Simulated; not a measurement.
Molecular dynamics of Ba6Ti6SiO18F2

input.yaml

```yaml
crystal:
  lattice:
    - [6.928594, 0.0, 0.0]
    - [0.0, 5.6904, 0.0]
    - [0.0, 0.0, 23.979622]
  atoms:
    - { symbol: Ba, position: [0.0, 0.0, 0.0417021] }
    - { symbol: Ti, position: [0.5, 0.9857, 0.0417021] }
    - { symbol: O, position: [0.6650353, 0.011, 0.1096366] }
    - { symbol: O, position: [0.9934664, 0.75167, 0.1444327] }
    - { symbol: O, position: [0.3366042, 0.75167, 0.0748406] }
    - { symbol: Ba, position: [0.6650353, 0.5, 0.1096366] }
    - { symbol: Ti, position: [0.1650353, 0.4857, 0.1096366] }
    - { symbol: O, position: [0.0, 0.511, 0.0417021] }
    - { symbol: O, position: [0.3284311, 0.25167, 0.0764982] }
    - { symbol: O, position: [0.0016395, 0.25167, 0.1427751] }
    - { symbol: Ba, position: [0.3300706, 0.0, 0.1775712] }
    - { symbol: Ti, position: [0.8300706, 0.9857, 0.1775712] }
    - { symbol: O, position: [0.9951059, 0.011, 0.2455057] }
    - { symbol: O, position: [0.323537, 0.75167, 0.2803018] }
    - { symbol: O, position: [0.6666748, 0.75167, 0.2107097] }
    - { symbol: Ba, position: [0.9951059, 0.5, 0.2455057] }
    - { symbol: Ti, position: [0.4951059, 0.4857, 0.2455057] }
    - { symbol: O, position: [0.3300706, 0.511, 0.1775712] }
    - { symbol: O, position: [0.6585017, 0.25167, 0.2123673] }
    - { symbol: O, position: [0.3317101, 0.25167, 0.2786442] }
    - { symbol: Ba, position: [0.6601412, 0.0, 0.3134403] }
    - { symbol: Ti, position: [0.1601412, 0.9857, 0.3134403] }
    - { symbol: O, position: [0.3251765, 0.011, 0.3813749] }
    - { symbol: O, position: [0.6536075, 0.75167, 0.4161709] }
    - { symbol: O, position: [0.9967454, 0.75167, 0.3465788] }
    - { symbol: Ba, position: [0.3251765, 0.5, 0.3813749] }
    - { symbol: Ti, position: [0.8251765, 0.4857, 0.3813749] }
    - { symbol: O, position: [0.6601412, 0.511, 0.3134403] }
    - { symbol: O, position: [0.9885723, 0.25167, 0.3482364] }
    - { symbol: O, position: [0.6617807, 0.25167, 0.4145133] }
    - { symbol: Si, position: [0.963598, 0.1125303, 0.5253609] }
    - { symbol: F, position: [1.0282029, -0.0967059, 0.5651447] }
    - { symbol: F, position: [0.898993, 0.3217666, 0.5651447] }
basis:
  ecutwfc: 420.0
kpoints:
  mp_grid: { grid: [1, 2, 1] }
hamiltonian:
  xc: pbe
  pseudopotentials: { kind: paw, paw: { folder: soft_1 } }
scf:
  occupations: { method: fermi_dirac, width: 0.02 }
  lower_state_search: "off"
md:
  timestep: 1
  n_steps: 370
  ensemble: nve
  initial_velocities: zero
  seed: 836082
  initial_site_velocities:
    - { site: 30, velocity: [0.001848, 0.0, -0.005078] }
    - { site: 31, velocity: [0.001848, 0.0, -0.005078] }
    - { site: 32, velocity: [0.001848, 0.0, -0.005078] }
  constraints: [{ sites: [0, 1, 4, 7, 8] }]
```

Launched with:

```bash
$ dft run input.yaml --threads 2 --pin off --max-ram 5120MiB --backend cpu --events-out ev --progress --plain --runs-dir out
```

It starts from an unrelaxed structure (largest force component 5.55 eV/Å).

Output, in part (step lines):

```
md step     0: t =     0.00 fs  T =    27.6 K  F+E_penalty+E_count = -63197.22464355 eV  E_kin = 0.099998 eV  conserved = -63197.12464559 eV  (32 SCF iters)
md step     1: t =     1.00 fs  T =    32.8 K  F+E_penalty+E_count = -63197.24332794 eV  E_kin = 0.118669 eV  conserved = -63197.12465850 eV  (11 SCF iters)
md step     2: t =     2.00 fs  T =    48.0 K  F+E_penalty+E_count = -63197.29833342 eV  E_kin = 0.173637 eV  conserved = -63197.12469606 eV  (13 SCF iters)
md step     3: t =     3.00 fs  T =    73.0 K  F+E_penalty+E_count = -63197.38905958 eV  E_kin = 0.264302 eV  conserved = -63197.12475789 eV  (13 SCF iters)
md step     4: t =     4.00 fs  T =   107.7 K  F+E_penalty+E_count = -63197.51451739 eV  E_kin = 0.389673 eV  conserved = -63197.12484448 eV  (13 SCF iters)
md step     5: t =     5.00 fs  T =   151.5 K  F+E_penalty+E_count = -63197.67332706 eV  E_kin = 0.548368 eV  conserved = -63197.12495923 eV  (7 SCF iters)
md step     6: t =     6.00 fs  T =   204.1 K  F+E_penalty+E_count = -63197.86368579 eV  E_kin = 0.738577 eV  conserved = -63197.12510885 eV  (6 SCF iters)
md step     7: t =     7.00 fs  T =   264.7 K  F+E_penalty+E_count = -63198.08328026 eV  E_kin = 0.957973 eV  conserved = -63197.12530731 eV  (7 SCF iters)
[... lines left out ...]
```

The steps, from the saved trajectory:

```csv
time (fs),T (K),potential energy less start (eV),conserved less start (meV/atom)
0,28,0.000,0.00
12,648,-2.249,-0.09
24,678,-2.355,0.00
36,1046,-3.693,-0.25
48,405,-1.366,0.01
60,945,-3.329,-0.23
72,692,-2.408,-0.08
84,799,-2.796,-0.11
96,733,-2.556,-0.08
108,847,-2.971,-0.11
120,827,-2.896,-0.08
132,816,-2.856,-0.09
144,804,-2.812,-0.08
156,1008,-3.552,-0.14
168,921,-3.235,-0.10
180,1063,-3.752,-0.12
192,1264,-4.484,-0.25
204,1577,-5.623,-0.52
216,964,-3.393,-0.07
228,1025,-3.612,-0.12
240,1144,-4.046,-0.20
252,1323,-4.697,-0.31
264,1081,-3.820,-0.19
276,1047,-3.697,-0.18
288,1128,-3.987,-0.19
300,891,-3.128,-0.06
312,1027,-3.625,-0.25
324,1176,-4.163,-0.19
336,871,-3.054,-0.06
348,1002,-3.532,-0.13
360,1070,-3.778,-0.16
```

All steps were run. The conserved energy stayed within 0.53 meV per atom of its start (net change -0.14 meV per atom), so the integration is sound. A run of 0.37 ps of so small a system gives no equilibrium averages. Limits of this set-up: coarse k mesh, slab without dipole correction, no dispersion correction for a molecule that may bind weakly.

Mean squared displacements from the first frame to the last: Ba 0.69 Å², Ti 0.34 Å², O 0.25 Å², Si 0.81 Å², F 1.94 Å².

Last frame:

```xyz
33
Lattice="6.9286 0.0000 0.0000 0.0000 5.6904 0.0000 0.0000 0.0000 23.9796" Properties=species:S:1:pos:R:3
Ba 0.000 0.000 1.000
Ti 3.464 5.609 1.000
O 4.564 -0.086 2.234
O 6.867 4.377 3.391
O 2.332 4.277 1.795
Ba 4.471 2.823 2.947
Ti 0.940 2.767 2.606
O 0.000 2.908 1.000
O 2.276 1.432 1.834
O 0.036 1.266 3.444
Ba 2.292 -0.027 4.561
Ti 5.852 5.713 4.838
O 7.099 -0.126 6.194
O 2.542 4.364 7.001
O 4.732 4.360 5.369
Ba 7.110 2.862 6.342
Ti 3.488 2.834 6.498
O 2.360 2.879 4.072
O 4.567 1.525 5.237
O 2.554 1.420 7.091
Ba 4.693 0.000 8.172
Ti 1.382 5.730 8.417
O 2.311 0.269 9.864
O 4.727 4.088 10.529
O 7.000 4.400 8.913
Ba 2.500 2.802 10.931
Ti 5.665 2.953 9.712
O 4.764 2.842 8.004
O 7.135 1.458 8.773
O 5.467 1.609 10.819
Si 6.364 1.175 11.948
F 6.872 -0.428 12.027
F 5.322 1.054 13.348
```

Run time: 47 min on 2 threads of Intel(R) Xeon(R) 6975P-C (Granite Rapids) (shared host), peak memory 2.1 GiB.
